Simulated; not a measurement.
# SrTl: a sweep of LAPW's plane-wave cutoff

How much do the results for SrTl depend on LAPW's plane-wave cutoff?

Computed with an electronic-structure code (DFT, PBE, all-electron LAPW, scalar-relativistic, unless a step's input says otherwise).

### Step 1. Starting point

The structure is cubic, space group Pm-3m (No. 221). The conventional cell has a = 4.032 Å, b = 4.032 Å, c = 4.032 Å, α = 90.00°, β = 90.00°, γ = 90.00°. Sr (site symmetry m-3m) is surrounded by 8 Tl at 3.49 Å. Tl (site symmetry m-3m) has 8 Sr at 3.49 Å in its first shell of neighbours.

Structure file:

```
Sr Tl
1.0
     4.03200    0.00000    0.00000
     0.00000    4.03200    0.00000
     0.00000    0.00000    4.03200
Sr Tl
1 1
Direct
  0.00000 0.00000 0.00000
  0.50000 0.50000 0.50000
```

The geometry is a database entry used as it stands. It may stem from high pressure or temperature, or be incomplete, so it serves as a test cell.

Atoms are numbered in the order of the input: Sr1, Tl2.

### Step 2. With plane-wave cutoff typed as 220 eV

input.yaml

```yaml
crystal:
  lattice:
    - [4.032, 0.0, 0.0]
    - [0.0, 4.032, 0.0]
    - [0.0, 0.0, 4.032]
  atoms:
    - { symbol: Sr, position: [0.0, 0.0, 0.0] }
    - { symbol: Tl, position: [0.5, 0.5, 0.5] }
kpoints:
  mp_grid: { grid: [8, 8, 8] }
scf:
  occupations: { method: fermi_dirac, width: 0.05 }
hamiltonian:
  xc: pbe
  pseudopotentials: { kind: all_electron, lapw: { basis_error: 0.0005 } }
output:
  forces: true
  stress: true
  eigenvalues: true
basis:
  ecutwfc: 220
```

Launch:

```console
$ dft run input.yaml --threads 1 --pin off --max-ram 2048MiB --backend cpu --events-out ev --progress --plain --runs-dir out
```

Output (excerpt; [...] marks lines left out):

```text
[...]
Pseudopotentials: kind: all_electron
Pseudopotential: Sr, LAPW, valence charge 26, Koelling and Harmon's equation, gaussian nucleus
Pseudopotential: Tl, LAPW, valence charge 35, Koelling and Harmon's equation, gaussian nucleus
Functional definition: PBE
[...]
Crystal: 2 atoms, lattice volume = 65.548 Å³
Basis set: ecut = 220.00000000000003 eV, 461 PW (Γ), exchange–correlation at level 2
Bands: 37, of which v1, the nominal top of the filled ones, is band 31 counted from 1 (30 counted from 0)
Symmetry: 48 space group operations
Space group: Pm-3m (ITA 221), of the structure as read, at distance tolerance 4.0e-5 Å
k-points: 35 of 512
[...]
SCF iter   1: F=—  HF=-637296.227682 eV  |F-HF|=—  |Δ(HF+E_count)|=         —  Δρ=5.52e-3  dr2=3.46e-2  ethr=5.68e-5  ⟨swp⟩=3.4  Hψ=8076  notcnv=0
[...]
SCF iter   9: F=-637296.174378 eV  HF=-637296.174378 eV  |F-HF|=1.07e-7  |Δ(HF+E_count)|=   1.85e-6  Δρ=1.28e-5  dr2=5.69e-8  ethr=3.54e-10  ⟨swp⟩=3.0  Hψ=4004  notcnv=0
[...]
SCF converged after 9 iterations
Free energy (F): -637296.174378 eV
[...]
E sigma→0 (E₀):  -637296.167588 eV
Entropy (-TS):   -0.013582 eV (-6.791 meV/atom)
Fermi energy:    12.086981 eV
[...]
--- Forces (eV/Å), atoms counted from 1 ---
  atom   1  Sr    -0.00000000     0.00000000     0.00000000
  atom   2  Tl     0.00000000    -0.00000000    -0.00000000
[...]
--- Stress (GPa, compression-positive) ---
        1.693912       0.000000       0.000000
        0.000000       1.693912       0.000000
        0.000000       0.000000       1.693912
  P = ⅓ Tr σ = 1.6939 GPa (16.939 kbar)
--- Band table (eV; the first three rows and the last of 35) ---
[...]
```

Run time: 21 s. Hardware: 1 thread of Arm Neoverse V1, shared host; peak memory 0.39 GiB.

This run gives: pressure 1.69 GPa; no gap.

### Step 3. With plane-wave cutoff typed as 260 eV

input.yaml: that of step 2 with these lines changed.

```diff
@@ -20,2 +20,2 @@
 basis:
-  ecutwfc: 220
+  ecutwfc: 260
```

Launch:

```console
$ dft run input.yaml --threads 1 --pin off --max-ram 2048MiB --backend cpu --events-out ev --progress --plain --runs-dir out
```

Output (excerpt; [...] marks lines left out):

```text
[...]
[... 4 set-up lines as earlier in the session ...]
[...]
Crystal: 2 atoms, lattice volume = 65.548 Å³
Basis set: ecut = 260 eV, 619 PW (Γ), exchange–correlation at level 2
Bands: 37, of which v1, the nominal top of the filled ones, is band 31 counted from 1 (30 counted from 0)
[... 2 set-up lines as earlier in the session ...]
k-points: 35 of 512
[...]
SCF iter   1: F=—  HF=-637296.227685 eV  |F-HF|=—  |Δ(HF+E_count)|=         —  Δρ=5.52e-3  dr2=3.46e-2  ethr=5.68e-5  ⟨swp⟩=3.4  Hψ=8080  notcnv=0
[...]
SCF iter   9: F=-637296.174377 eV  HF=-637296.174377 eV  |F-HF|=1.08e-7  |Δ(HF+E_count)|=   1.85e-6  Δρ=1.28e-5  dr2=5.69e-8  ethr=3.53e-10  ⟨swp⟩=2.9  Hψ=4002  notcnv=0
[...]
SCF converged after 9 iterations
Free energy (F): -637296.174377 eV
[...]
E sigma→0 (E₀):  -637296.167586 eV
Entropy (-TS):   -0.013582 eV (-6.791 meV/atom)
Fermi energy:    12.086981 eV
[...]
--- Forces (eV/Å), atoms counted from 1 ---
  atom   1  Sr    -0.00000000     0.00000000     0.00000000
  atom   2  Tl     0.00000000    -0.00000000    -0.00000000
[...]
--- Stress (GPa, compression-positive) ---
        1.693922       0.000000       0.000000
        0.000000       1.693922       0.000000
        0.000000       0.000000       1.693922
  P = ⅓ Tr σ = 1.6939 GPa (16.939 kbar)
--- Band table (eV; the first three rows and the last of 35) ---
[...]
```

Wall time 29 s (1 thread of Arm Neoverse V1, shared host); peak memory 0.43 GiB.

Read from it: pressure 1.69 GPa; no gap.

### Step 4. With plane-wave cutoff typed as 320 eV

input.yaml: that of step 3 with these lines changed.

```diff
@@ -20,2 +20,2 @@
 basis:
-  ecutwfc: 260
+  ecutwfc: 320
```

Launch:

```console
$ dft run input.yaml --threads 1 --pin off --max-ram 2048MiB --backend cpu --events-out ev --progress --plain --runs-dir out
```

Output (excerpt; [...] marks lines left out):

```text
[...]
[... 4 set-up lines as earlier in the session ...]
[...]
Crystal: 2 atoms, lattice volume = 65.548 Å³
Basis set: ecut = 319.99999999999994 eV, 847 PW (Γ), exchange–correlation at level 2
Bands: 37, of which v1, the nominal top of the filled ones, is band 31 counted from 1 (30 counted from 0)
[... 2 set-up lines as earlier in the session ...]
k-points: 35 of 512
[...]
SCF iter   1: F=—  HF=-637296.227684 eV  |F-HF|=—  |Δ(HF+E_count)|=         —  Δρ=5.53e-3  dr2=3.46e-2  ethr=5.68e-5  ⟨swp⟩=3.3  Hψ=8085  notcnv=0
[...]
SCF iter   9: F=-637296.174374 eV  HF=-637296.174374 eV  |F-HF|=1.09e-7  |Δ(HF+E_count)|=   1.85e-6  Δρ=1.28e-5  dr2=5.69e-8  ethr=3.53e-10  ⟨swp⟩=2.9  Hψ=4001  notcnv=0
[...]
SCF converged after 9 iterations
Free energy (F): -637296.174374 eV
[...]
E sigma→0 (E₀):  -637296.167583 eV
Entropy (-TS):   -0.013582 eV (-6.791 meV/atom)
Fermi energy:    12.086982 eV
[...]
--- Forces (eV/Å), atoms counted from 1 ---
  atom   1  Sr    -0.00000000    -0.00000000    -0.00000000
  atom   2  Tl     0.00000000    -0.00000000    -0.00000000
[...]
--- Stress (GPa, compression-positive) ---
        1.693924       0.000000       0.000000
        0.000000       1.693924       0.000000
        0.000000       0.000000       1.693924
  P = ⅓ Tr σ = 1.6939 GPa (16.939 kbar)
--- Band table (eV; the first three rows and the last of 35) ---
[...]
```

Run time: 38 s. Hardware: 1 thread of Arm Neoverse V1, shared host; peak memory 0.54 GiB.

In short: pressure 1.69 GPa; no gap.

### Step 5. With plane-wave cutoff typed as 500 eV

input.yaml: that of step 4 with these lines changed.

```diff
@@ -20,2 +20,2 @@
 basis:
-  ecutwfc: 320
+  ecutwfc: 500
```

Launch:

```console
$ dft run input.yaml --threads 1 --pin off --max-ram 2048MiB --backend cpu --events-out ev --progress --plain --runs-dir out
```

Output (excerpt; [...] marks lines left out):

```text
[...]
[... 4 set-up lines as earlier in the session ...]
[...]
Crystal: 2 atoms, lattice volume = 65.548 Å³
Basis set: ecut = 500.00000000000006 eV, 1743 PW (Γ), exchange–correlation at level 2
Bands: 37, of which v1, the nominal top of the filled ones, is band 31 counted from 1 (30 counted from 0)
[... 2 set-up lines as earlier in the session ...]
k-points: 35 of 512
[...]
SCF iter   1: F=—  HF=-637296.227682 eV  |F-HF|=—  |Δ(HF+E_count)|=         —  Δρ=5.54e-3  dr2=3.46e-2  ethr=5.68e-5  ⟨swp⟩=3.4  Hψ=8089  notcnv=0
[...]
SCF iter   9: F=-637296.174375 eV  HF=-637296.174375 eV  |F-HF|=1.08e-7  |Δ(HF+E_count)|=   1.84e-6  Δρ=1.28e-5  dr2=5.69e-8  ethr=3.52e-10  ⟨swp⟩=2.9  Hψ=4001  notcnv=0
[...]
SCF converged after 9 iterations
Free energy (F): -637296.174375 eV
[...]
E sigma→0 (E₀):  -637296.167584 eV
Entropy (-TS):   -0.013582 eV (-6.791 meV/atom)
Fermi energy:    12.086982 eV
[...]
--- Forces (eV/Å), atoms counted from 1 ---
  atom   1  Sr    -0.00000000     0.00000000    -0.00000000
  atom   2  Tl    -0.00000000     0.00000000    -0.00000000
[...]
--- Stress (GPa, compression-positive) ---
        1.693921      -0.000000       0.000000
       -0.000000       1.693921       0.000000
        0.000000       0.000000       1.693921
  P = ⅓ Tr σ = 1.6939 GPa (16.939 kbar)
--- Band table (eV; the first three rows and the last of 35) ---
[...]
```

Run time: 90 s. Hardware: 1 thread of Arm Neoverse V1, shared host; peak memory 1 GiB.

This run gives: pressure 1.69 GPa; no gap.

### Step 6. All runs together

| cutoff (eV) | energy from the last row (meV/atom) | pressure (GPa) | SCF cycles, by the record's count | time |
| --- | --- | --- | --- | --- |
| 220 | 0.00 | 1.69 | 9 | 21 s |
| 260 | 0.00 | 1.69 | 9 | 29 s |
| 320 | 0.00 | 1.69 | 9 | 38 s |
| 500 | 0.00 | 1.69 | 9 | 90 s |

Energies are those extrapolated to zero smearing.

### Step 7. Summary of results

| quantity | value |
| --- | --- |
| energy error of the loosest run (LAPW) | 0.0 meV/atom |
| within 1 meV/atom from | cutoff 220 eV |
| pressure, in all runs (LAPW) | 1.69 GPa |

In words: The loosest usable run is off by 0.0 meV/atom from the tightest; all lie within 1 meV/atom of it. The pressure spans under 0.01 GPa (LAPW). The tightest run took 90 s against 21 s for the loosest. Spin-orbit coupling is left out, though the cell holds Tl; in elements this heavy it can shift bands and gaps by tenths of an eV.
